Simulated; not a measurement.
**WSiH₂ (triplet): CAM-B3LYP, wB97M-V, B2PLYP, RPA-PBE over vertical spin and charge gaps and displaced geometries, def2-SVP**

Aim: run WSiH₂ (triplet) with these functionals over vertical spin and charge gaps and displaced geometries, and hold them against the top wave-function level at the same points.

The runs use an electronic-structure code, Gaussian basis; def2-SVP, all electrons in the functionals, frozen cores in the correlation of double hybrids and RPA.

The runs, in order: CAM-B3LYP, wB97M-V, B2PLYP, RPA-PBE, at charge 0, triplet; charge 0, singlet; charge 0, quintet; charge 1, doublet; charge 1, quartet; displaced geometry v1; displaced geometry v2 (not every functional at every point).

25 further runs of the same task are left out: 3 for a known fault of the program, 5 that didn't finish, 17 set aside as unsound or not needed. Runs told in other sessions of the task aren't counted.

## (1) The geometry

The geometry is a PBE0/def2-TZVP stationary point (not a proven minimum). No spin-orbit coupling is included. Elements past krypton take def2 core potentials.

4 atoms, charge 0, spin multiplicity 3.

Atoms are counted from 1 here; the program's logs count them from 0.

Bond lengths: W1–Si2 2.316 Å, Si2–H3 1.493 Å, Si2–H4 1.493 Å. Angles: W1–Si2–H3 125.6°, W1–Si2–H4 125.6°, H3–Si2–H4 108.9°.

No dispersion term is added; wB97M-V holds VV10 nonlocal correlation.

The geometry shown and the zero of energy belong to the point charge 0, triplet. The yardstick, UCCSD(T), and other wave-function levels (R restricted, U unrestricted, valence and pair active spaces) come from earlier runs.

## (2) CAM-B3LYP, charge 0, triplet

Contents of in.yaml:

```yaml
crystal:
  periodic: [false, false, false]
  atoms:
    - {symbol: W, position_ang: [0.000000, 0.000000, 0.334101]}
    - {symbol: Si, position_ang: [0.000000, 0.000000, -1.982302]}
    - {symbol: H, position_ang: [0.000000, 1.214653, -2.851003]}
    - {symbol: H, position_ang: [0.000000, -1.214653, -2.851003]}
basis:
  gaussian: {orbitals: def2-SVP}
magnetization: {spin_polarized: true, initial_magnetization: 2}
hamiltonian: {xc: {name: CAM-B3LYP}}
```

Command:

```console
$ dft run in.yaml --threads 1 --pin off --events-out ev --progress --plain --max-ram 2393MiB
```

The log of the run (excerpt; [...] marks lines left out):

```text
Functional definition: CAM-B3LYP
  name "CAM-B3LYP"
  cite "Yanai, Tew & Handy, Chem. Phys. Lett. 393, 51 (2004) doi:10.1016/j.cplett.2004.06.011"
  cite "Iikura, Tsuneda, Yanai & Hirao, J. Chem. Phys. 115, 3540 (2001) doi:10.1063/1.1383587"
  cite "Becke, Phys. Rev. A 38, 3098 (1988) doi:10.1103/PhysRevA.38.3098"
  cite "Lee, Yang & Parr, Phys. Rev. B 37, 785 (1988) doi:10.1103/PhysRevB.37.785"
  cite "Vosko, Wilk & Nusair, Can. J. Phys. 58, 1200 (1980) doi:10.1139/p80-159"
[...]
  # Exact exchange under (alpha + beta erf(omega r))/r, Becke's under what is left of 1/r.
[...]
587 factors; integrals over basis functions are off by at most 1.2e-3 eV
210 factors; integrals over basis functions are off by at most 1.4e-4 eV
[...]
mean field -9726.51762643 eV, -357.4429299008 hartree, gradient 3.2e-6 eV, S^2 2.943147; 7 other end points of the search recorded, 0 dependent functions left out
reference -9726.51772814 eV, -357.4429336385 hartree; 16, 14 occupied and 44, 46 virtual orbitals, 587 factors
Total energy: -9726.51772814 eV, -357.4429336385 hartree
```

It took 27 s on 1 thread of Arm Neoverse V2, shared host.

From the report: ⟨S²⟩ of the determinant 2.943 (pure triplet: 2.00). The determinant of CAM-B3LYP (⟨S²⟩ 2.94) is far from a pure spin state, so its energy mixes those of several spin states; that is harmless only where they are near-degenerate.

## (3) CAM-B3LYP, displaced geometry v1

Contents of in.yaml:

```yaml
crystal:
  periodic: [false, false, false]
  atoms:
    - {symbol: W, position_ang: [0.000149, 0.002008, 0.335932]}
    - {symbol: Si, position_ang: [-0.000684, -0.014134, -1.991624]}
    - {symbol: H, position_ang: [0.047280, 1.259829, -2.902939]}
    - {symbol: H, position_ang: [-0.055497, -1.232291, -2.873136]}
basis:
  gaussian: {orbitals: def2-SVP}
magnetization: {spin_polarized: true, initial_magnetization: 2}
hamiltonian: {xc: {name: CAM-B3LYP}}
```

The command is unchanged.

The log of the run (excerpt; [...] marks lines left out):

```text
Functional definition: CAM-B3LYP
  name "CAM-B3LYP"
  cite "Yanai, Tew & Handy, Chem. Phys. Lett. 393, 51 (2004) doi:10.1016/j.cplett.2004.06.011"
  cite "Iikura, Tsuneda, Yanai & Hirao, J. Chem. Phys. 115, 3540 (2001) doi:10.1063/1.1383587"
  cite "Becke, Phys. Rev. A 38, 3098 (1988) doi:10.1103/PhysRevA.38.3098"
  cite "Lee, Yang & Parr, Phys. Rev. B 37, 785 (1988) doi:10.1103/PhysRevB.37.785"
[...]
588 factors; integrals over basis functions are off by at most 1.2e-3 eV
210 factors; integrals over basis functions are off by at most 1.4e-4 eV
[...]
mean field -9726.47741444 eV, -357.4414521374 hartree, gradient 4.9e-6 eV, S^2 2.958733; 13 other end points of the search recorded, 0 dependent functions left out
reference -9726.47751648 eV, -357.4414558875 hartree; 16, 14 occupied and 44, 46 virtual orbitals, 588 factors
Total energy: -9726.47751648 eV, -357.4414558875 hartree
```

Wall time 38 s (1 thread of Arm Neoverse V2, shared host).

From the report: ⟨S²⟩ of the determinant 2.959 (pure triplet: 2.00). The determinant of CAM-B3LYP (⟨S²⟩ 2.96) is far from a pure spin state, so its energy mixes those of several spin states; that is harmless only where they are near-degenerate.

From charge 0, triplet: +0.9 kcal/mol.

## (4) wB97M-V, charge 0, triplet

Contents of in.yaml:

```yaml
crystal:
  periodic: [false, false, false]
  atoms:
    - {symbol: W, position_ang: [0.000000, 0.000000, 0.334101]}
    - {symbol: Si, position_ang: [0.000000, 0.000000, -1.982302]}
    - {symbol: H, position_ang: [0.000000, 1.214653, -2.851003]}
    - {symbol: H, position_ang: [0.000000, -1.214653, -2.851003]}
basis:
  gaussian: {orbitals: def2-SVP}
magnetization: {spin_polarized: true, initial_magnetization: 2}
hamiltonian: {xc: {name: wB97M-V}}
output: {orbitals: {seedname: orbitals}}
```

Same command.

The log of the run (excerpt; [...] marks lines left out):

```text
Functional definition: wB97M-V
  name "wB97M-V"
  cite "Mardirossian & Head-Gordon, J. Chem. Phys. 144, 214110 (2016) doi:10.1063/1.4952647"
  cite "Becke, J. Chem. Phys. 107, 8554 (1997) doi:10.1063/1.475007"
  cite "Vydrov & Van Voorhis, J. Chem. Phys. 133, 244103 (2010) doi:10.1063/1.3521275"
  # Of w^i u^j: cxij and so on, Table III.
[...]
  gx(w, u) = 1 - cx + cx01*u + cx10*w
[...]
587 factors; integrals over basis functions are off by at most 1.2e-3 eV
188 factors; integrals over basis functions are off by at most 5.9e-4 eV
[...]
mean field -9724.63340257 eV, -357.3736859512 hartree, gradient 4.1e-6 eV, S^2 2.854255; 12 other end points of the search recorded, 0 dependent functions left out
reference -9724.63344234 eV, -357.3736874128 hartree; 16, 14 occupied and 44, 46 virtual orbitals, 587 factors
Total energy: -9724.63344234 eV, -357.3736874128 hartree
```

Run time: 3.1 min. Hardware: 1 thread of Arm Neoverse V2, shared host; peak memory 0.33 GiB.

From the report: ⟨S²⟩ of the determinant 2.854 (pure triplet: 2.00). The determinant of wB97M-V (⟨S²⟩ 2.85) is far from a pure spin state, so its energy mixes those of several spin states; that is harmless only where they are near-degenerate.

## (5) wB97M-V, charge 0, singlet

in.yaml: that of step 4 with these lines changed.

```diff
@@ -9,4 +9,4 @@
   gaussian: {orbitals: def2-SVP}
-magnetization: {spin_polarized: true, initial_magnetization: 2}
+magnetization: {spin_polarized: true, initial_magnetization: 0}
 hamiltonian: {xc: {name: wB97M-V}}
-output: {orbitals: {seedname: orbitals}}
+output: {forces: true, orbitals: {seedname: orbitals}}
```

Launched as before.

The log of the run:

```text
Functional definition: wB97M-V
  name "wB97M-V"
  cite "Mardirossian & Head-Gordon, J. Chem. Phys. 144, 214110 (2016) doi:10.1063/1.4952647"
  cite "Becke, J. Chem. Phys. 107, 8554 (1997) doi:10.1063/1.475007"
  cite "Vydrov & Van Voorhis, J. Chem. Phys. 133, 244103 (2010) doi:10.1063/1.3521275"
  # Of w^i u^j: cxij and so on, Table III.
  parameter omega = 0.3/bohr
  parameter cx = 0.15
  parameter cx01 = 1.007
  parameter cx10 = 0.259
  parameter css00 = 0.443
  parameter css04 = -1.437
  parameter css10 = -4.535
  parameter css20 = -3.390
  parameter css43 = 4.278
  parameter cos00 = 1.000
  parameter cos10 = 1.358
  parameter cos20 = 2.924
  parameter cos21 = -8.812
  parameter cos60 = -1.390
  parameter cos61 = 9.142
  parameter b = 6.0
  parameter c = 0.01
  gx(w, u) = 1 - cx + cx01*u + cx10*w
  gss(w, u) = css00 + css04*u^4 + css10*w + css20*w^2 + css43*w^4*u^3
  gos(w, u) = cos00 + cos10*w + (cos20 + cos21*u)*w^2 + (cos60 + cos61*u)*w^6
  exchange = spin_sum(e_x_unif_sr(omega)*gx(b97_w, b97_u_x)) + cx*exact_x_sr(omega) + exact_x_lr(omega)
  correlation = spin_sum(e_c_pw_mod_same_spin*gss(b97_w, b97_u_same))
      + integral(e_c_pw_mod_opposite_spin*gos(b97_w_opposite, b97_u_opposite)) + vv10(b, c)
587 factors; integrals over basis functions are off by at most 1.2e-3 eV
188 factors; integrals over basis functions are off by at most 5.9e-4 eV
mean field evaluation 1: about -9722.4069 eV, gradient 1.2e1 eV
mean field evaluation 2: about -9722.7236 eV, gradient 1.0e1 eV
mean field evaluation 4: about -9723.2940 eV, gradient 1.4e0 eV
mean field evaluation 8: about -9723.3447 eV, gradient 8.6e-2 eV
mean field evaluation 16: about -9723.3457 eV, gradient 3.6e-3 eV
mean field evaluation 32: about -9723.4353 eV, gradient 7.4e-1 eV
mean field evaluation 64: about -9724.1510 eV, gradient 1.2e-4 eV
mean field evaluation 96: about -9724.1446 eV, gradient 1.2e-1 eV
mean field evaluation 128: about -9724.1440 eV, gradient 3.4e-1 eV
mean field evaluation 160: about -9724.1492 eV, gradient 7.4e-2 eV
mean field -9724.15096185 eV, -357.3559565816 hartree, gradient 3.9e-10 eV, S^2 1.680049; 9 other end points of the search recorded, 0 dependent functions left out
the calculation of the forces begins
reference -9724.15100210 eV, -357.3559580609 hartree; 15, 15 occupied and 45, 45 virtual orbitals, 587 factors
Total energy: -9724.15100210 eV, -357.3559580609 hartree
Atom 0 at     0.000000     0.000000     0.334101 Å, force     0.000000     0.000000    -0.435351 eV/Å
Atom 1 at     0.000000     0.000000    -1.982302 Å, force     0.000000     0.000000     0.543276 eV/Å
Atom 2 at     0.000000     1.214653    -2.851003 Å, force    -0.000000     0.002806    -0.053963 eV/Å
Atom 3 at     0.000000    -1.214653    -2.851003 Å, force    -0.000000    -0.002806    -0.053962 eV/Å
Dipole moment:     0.000000     0.000000     0.464782 e Å
```

Wall time 2.7 min (1 thread of Arm Neoverse V2, shared host); peak memory 0.32 GiB.

From the report: ⟨S²⟩ of the determinant 1.680 (pure singlet: 0.00). The determinant of wB97M-V (⟨S²⟩ 1.68) is far from a pure spin state, so its energy mixes those of several spin states; that is harmless only where they are near-degenerate.

From charge 0, triplet: +11.1 kcal/mol.

## (6) wB97M-V, charge 0, quintet

in.yaml: that of step 5 with these lines changed.

```diff
@@ -9,4 +9,4 @@
   gaussian: {orbitals: def2-SVP}
-magnetization: {spin_polarized: true, initial_magnetization: 0}
+magnetization: {spin_polarized: true, initial_magnetization: 4}
 hamiltonian: {xc: {name: wB97M-V}}
-output: {forces: true, orbitals: {seedname: orbitals}}
+output: {orbitals: {seedname: orbitals}}
```

The command is unchanged.

The log of the run (excerpt; [...] marks lines left out):

```text
Functional definition: wB97M-V
  name "wB97M-V"
  cite "Mardirossian & Head-Gordon, J. Chem. Phys. 144, 214110 (2016) doi:10.1063/1.4952647"
  cite "Becke, J. Chem. Phys. 107, 8554 (1997) doi:10.1063/1.475007"
  cite "Vydrov & Van Voorhis, J. Chem. Phys. 133, 244103 (2010) doi:10.1063/1.3521275"
  # Of w^i u^j: cxij and so on, Table III.
[...]
  gx(w, u) = 1 - cx + cx01*u + cx10*w
[...]
587 factors; integrals over basis functions are off by at most 1.2e-3 eV
188 factors; integrals over basis functions are off by at most 5.9e-4 eV
[...]
mean field -9725.23757397 eV, -357.3958888405 hartree, gradient 7.3e-5 eV, S^2 6.429776; 0 other end points of the search recorded, 0 dependent functions left out
reference -9725.23761501 eV, -357.3958903489 hartree; 17, 13 occupied and 43, 47 virtual orbitals, 587 factors
Total energy: -9725.23761501 eV, -357.3958903489 hartree
```

Run time: 17 s. Hardware: 1 thread of Arm Neoverse V2, shared host; peak memory 0.31 GiB.

From the report: ⟨S²⟩ of the determinant 6.430 (pure quintet: 6.00).

From charge 0, triplet: -13.9 kcal/mol.

## (7) wB97M-V, charge 1, doublet

in.yaml: that of step 6 with these lines changed.

```diff
@@ -9,3 +9,4 @@
   gaussian: {orbitals: def2-SVP}
-magnetization: {spin_polarized: true, initial_magnetization: 4}
+total_charge: 1
+magnetization: {spin_polarized: true, initial_magnetization: 1}
 hamiltonian: {xc: {name: wB97M-V}}
```

Launched as before.

The log of the run (excerpt; [...] marks lines left out):

```text
Functional definition: wB97M-V
  name "wB97M-V"
  cite "Mardirossian & Head-Gordon, J. Chem. Phys. 144, 214110 (2016) doi:10.1063/1.4952647"
  cite "Becke, J. Chem. Phys. 107, 8554 (1997) doi:10.1063/1.475007"
  cite "Vydrov & Van Voorhis, J. Chem. Phys. 133, 244103 (2010) doi:10.1063/1.3521275"
  # Of w^i u^j: cxij and so on, Table III.
[...]
  gx(w, u) = 1 - cx + cx01*u + cx10*w
[...]
587 factors; integrals over basis functions are off by at most 1.2e-3 eV
188 factors; integrals over basis functions are off by at most 5.9e-4 eV
[...]
mean field -9717.19745364 eV, -357.1004198685 hartree, gradient 7.7e-6 eV, S^2 2.023998; 14 other end points of the search recorded, 0 dependent functions left out
reference -9717.19749940 eV, -357.1004215500 hartree; 15, 14 occupied and 45, 46 virtual orbitals, 587 factors
Total energy: -9717.19749940 eV, -357.1004215500 hartree
```

It took 4.1 min on 1 thread of Arm Neoverse V2, shared host; peak memory 0.33 GiB.

From the report: ⟨S²⟩ of the determinant 2.024 (pure doublet: 0.75). The determinant of wB97M-V (⟨S²⟩ 2.02) is far from a pure spin state, so its energy mixes those of several spin states; that is harmless only where they are near-degenerate.

From charge 0, triplet: +171.5 kcal/mol.

## (8) wB97M-V, charge 1, quartet

in.yaml: that of step 7 with these lines changed.

```diff
@@ -10,3 +10,3 @@
 total_charge: 1
-magnetization: {spin_polarized: true, initial_magnetization: 1}
+magnetization: {spin_polarized: true, initial_magnetization: 3}
 hamiltonian: {xc: {name: wB97M-V}}
```

Launched as before.

The log of the run (excerpt; [...] marks lines left out):

```text
Functional definition: wB97M-V
  name "wB97M-V"
  cite "Mardirossian & Head-Gordon, J. Chem. Phys. 144, 214110 (2016) doi:10.1063/1.4952647"
  cite "Becke, J. Chem. Phys. 107, 8554 (1997) doi:10.1063/1.475007"
  cite "Vydrov & Van Voorhis, J. Chem. Phys. 133, 244103 (2010) doi:10.1063/1.3521275"
  # Of w^i u^j: cxij and so on, Table III.
[...]
  gx(w, u) = 1 - cx + cx01*u + cx10*w
[...]
587 factors; integrals over basis functions are off by at most 1.2e-3 eV
188 factors; integrals over basis functions are off by at most 5.9e-4 eV
[...]
mean field -9717.70887643 eV, -357.1192143090 hartree, gradient 4.9e-6 eV, S^2 3.846346; 5 other end points of the search recorded, 0 dependent functions left out
reference -9717.70892299 eV, -357.1192160203 hartree; 16, 13 occupied and 44, 47 virtual orbitals, 587 factors
Total energy: -9717.70892299 eV, -357.1192160203 hartree
```

Run time: 1.9 min. Hardware: 1 thread of Arm Neoverse V2, shared host; peak memory 0.32 GiB.

From the report: ⟨S²⟩ of the determinant 3.846 (pure quartet: 3.75).

From charge 0, triplet: +159.7 kcal/mol.

## (9) wB97M-V, displaced geometry v1

Contents of in.yaml:

```yaml
crystal:
  periodic: [false, false, false]
  atoms:
    - {symbol: W, position_ang: [0.000149, 0.002008, 0.335932]}
    - {symbol: Si, position_ang: [-0.000684, -0.014134, -1.991624]}
    - {symbol: H, position_ang: [0.047280, 1.259829, -2.902939]}
    - {symbol: H, position_ang: [-0.055497, -1.232291, -2.873136]}
basis:
  gaussian: {orbitals: def2-SVP}
magnetization: {spin_polarized: true, initial_magnetization: 2}
hamiltonian: {xc: {name: wB97M-V}}
output: {orbitals: {seedname: orbitals}}
```

Same command.

The log of the run (excerpt; [...] marks lines left out):

```text
Functional definition: wB97M-V
  name "wB97M-V"
  cite "Mardirossian & Head-Gordon, J. Chem. Phys. 144, 214110 (2016) doi:10.1063/1.4952647"
  cite "Becke, J. Chem. Phys. 107, 8554 (1997) doi:10.1063/1.475007"
  cite "Vydrov & Van Voorhis, J. Chem. Phys. 133, 244103 (2010) doi:10.1063/1.3521275"
  # Of w^i u^j: cxij and so on, Table III.
[...]
  gx(w, u) = 1 - cx + cx01*u + cx10*w
[...]
588 factors; integrals over basis functions are off by at most 1.2e-3 eV
188 factors; integrals over basis functions are off by at most 5.9e-4 eV
[...]
mean field -9724.58990028 eV, -357.3720872715 hartree, gradient 7.5e-6 eV, S^2 2.869534; 9 other end points of the search recorded, 0 dependent functions left out
reference -9724.58994030 eV, -357.3720887423 hartree; 16, 14 occupied and 44, 46 virtual orbitals, 588 factors
Total energy: -9724.58994030 eV, -357.3720887423 hartree
```

Run time: 95 s. Hardware: 1 thread of Arm Neoverse V2, shared host; peak memory 0.32 GiB.

From the report: ⟨S²⟩ of the determinant 2.870 (pure triplet: 2.00). The determinant of wB97M-V (⟨S²⟩ 2.87) is far from a pure spin state, so its energy mixes those of several spin states; that is harmless only where they are near-degenerate.

From charge 0, triplet: +1.0 kcal/mol.

## (10) wB97M-V, displaced geometry v2

Contents of in.yaml:

```yaml
crystal:
  periodic: [false, false, false]
  atoms:
    - {symbol: W, position_ang: [0.022084, -0.000612, 0.332461]}
    - {symbol: Si, position_ang: [-0.142790, 0.007761, -1.972348]}
    - {symbol: H, position_ang: [-0.066170, 1.189991, -2.849229]}
    - {symbol: H, position_ang: [0.016939, -1.294585, -2.831015]}
basis:
  gaussian: {orbitals: def2-SVP}
magnetization: {spin_polarized: true, initial_magnetization: 2}
hamiltonian: {xc: {name: wB97M-V}}
output: {orbitals: {seedname: orbitals}}
```

Same command.

The log of the run (excerpt; [...] marks lines left out):

```text
Functional definition: wB97M-V
  name "wB97M-V"
  cite "Mardirossian & Head-Gordon, J. Chem. Phys. 144, 214110 (2016) doi:10.1063/1.4952647"
  cite "Becke, J. Chem. Phys. 107, 8554 (1997) doi:10.1063/1.475007"
  cite "Vydrov & Van Voorhis, J. Chem. Phys. 133, 244103 (2010) doi:10.1063/1.3521275"
  # Of w^i u^j: cxij and so on, Table III.
[...]
  gx(w, u) = 1 - cx + cx01*u + cx10*w
[...]
588 factors; integrals over basis functions are off by at most 1.1e-3 eV
188 factors; integrals over basis functions are off by at most 5.8e-4 eV
[...]
mean field -9724.56984580 eV, -357.3713502830 hartree, gradient 6.4e-6 eV, S^2 2.856359; 9 other end points of the search recorded, 0 dependent functions left out
reference -9724.56988578 eV, -357.3713517522 hartree; 16, 14 occupied and 44, 46 virtual orbitals, 588 factors
Total energy: -9724.56988578 eV, -357.3713517522 hartree
```

It took 90 s on 1 thread of Arm Neoverse V2, shared host; peak memory 0.32 GiB.

From the report: ⟨S²⟩ of the determinant 2.856 (pure triplet: 2.00). The determinant of wB97M-V (⟨S²⟩ 2.86) is far from a pure spin state, so its energy mixes those of several spin states; that is harmless only where they are near-degenerate.

From charge 0, triplet: +1.5 kcal/mol.

## (11) B2PLYP, charge 0, triplet

Contents of in.yaml:

```yaml
crystal:
  periodic: [false, false, false]
  atoms:
    - {symbol: W, position_ang: [0.000000, 0.000000, 0.334101]}
    - {symbol: Si, position_ang: [0.000000, 0.000000, -1.982302]}
    - {symbol: H, position_ang: [0.000000, 1.214653, -2.851003]}
    - {symbol: H, position_ang: [0.000000, -1.214653, -2.851003]}
basis:
  gaussian: {orbitals: def2-SVP}
magnetization: {spin_polarized: true, initial_magnetization: 2}
hamiltonian: {xc: {name: B2PLYP}}
correlation: {electrons: outside_noble_gas}
```

Launched as before.

The log of the run (excerpt; [...] marks lines left out):

```text
Functional definition: B2PLYP
  name "B2PLYP"
  cite "Grimme, J. Chem. Phys. 124, 034108 (2006) doi:10.1063/1.2148954"
  cite "Becke, Phys. Rev. A 38, 3098 (1988) doi:10.1103/PhysRevA.38.3098"
  cite "Lee, Yang & Parr, Phys. Rev. B 37, 785 (1988) doi:10.1103/PhysRevB.37.785"
[...]
587 factors; integrals over basis functions are off by at most 1.2e-3 eV
[...]
mean field -9716.89857128 eV, -357.0894361440 hartree, gradient 4.4e-9 eV, S^2 3.223005; 18 other end points of the search recorded, 0 dependent functions left out
9 core orbitals not correlated: weight in the atoms' cores, before any rotation towards them, 0.999 or more for the frozen orbitals, at most 0.000 for the correlated occupied ones
reference -9716.89870369 eV, -357.0894410101 hartree; 7, 5 occupied and 44, 46 virtual orbitals, 587 factors
second order -6.99386539 eV of doubles, -0.00000000 eV of singles
Total energy: -9718.78704734 eV, -357.1588363594 hartree
```

Wall time 65 s (1 thread of Arm Neoverse V2, shared host).

From the report: ⟨S²⟩ of the determinant 3.223 (pure triplet: 2.00). The determinant of B2PLYP (⟨S²⟩ 3.22) is far from a pure spin state, so its energy mixes those of several spin states; that is harmless only where they are near-degenerate.

## (12) B2PLYP, charge 0, singlet

in.yaml: that of step 11 with these lines changed.

```diff
@@ -9,3 +9,3 @@
   gaussian: {orbitals: def2-SVP}
-magnetization: {spin_polarized: true, initial_magnetization: 2}
+magnetization: {spin_polarized: true, initial_magnetization: 0}
 hamiltonian: {xc: {name: B2PLYP}}
```

Same command.

The log of the run (excerpt; [...] marks lines left out):

```text
Functional definition: B2PLYP
  name "B2PLYP"
  cite "Grimme, J. Chem. Phys. 124, 034108 (2006) doi:10.1063/1.2148954"
  cite "Becke, Phys. Rev. A 38, 3098 (1988) doi:10.1103/PhysRevA.38.3098"
  cite "Lee, Yang & Parr, Phys. Rev. B 37, 785 (1988) doi:10.1103/PhysRevB.37.785"
[...]
587 factors; integrals over basis functions are off by at most 1.2e-3 eV
[...]
mean field -9716.34902355 eV, -357.0692406375 hartree, gradient 1.8e-8 eV, S^2 2.111368; 21 other end points of the search recorded, 0 dependent functions left out
9 core orbitals not correlated: weight in the atoms' cores, before any rotation towards them, 0.999 or more for the frozen orbitals, at most 0.000 for the correlated occupied ones
reference -9716.34915533 eV, -357.0692454806 hartree; 6, 6 occupied and 45, 45 virtual orbitals, 587 factors
second order -7.58423459 eV of doubles, -0.00000000 eV of singles
Total energy: -9718.39689867 eV, -357.1444986603 hartree
```

Wall time 68 s (1 thread of Arm Neoverse V2, shared host).

From the report: ⟨S²⟩ of the determinant 2.111 (pure singlet: 0.00). The determinant of B2PLYP (⟨S²⟩ 2.11) is far from a pure spin state, so its energy mixes those of several spin states; that is harmless only where they are near-degenerate.

From charge 0, triplet: +9.0 kcal/mol.

(Continued in part 2 of 2.)
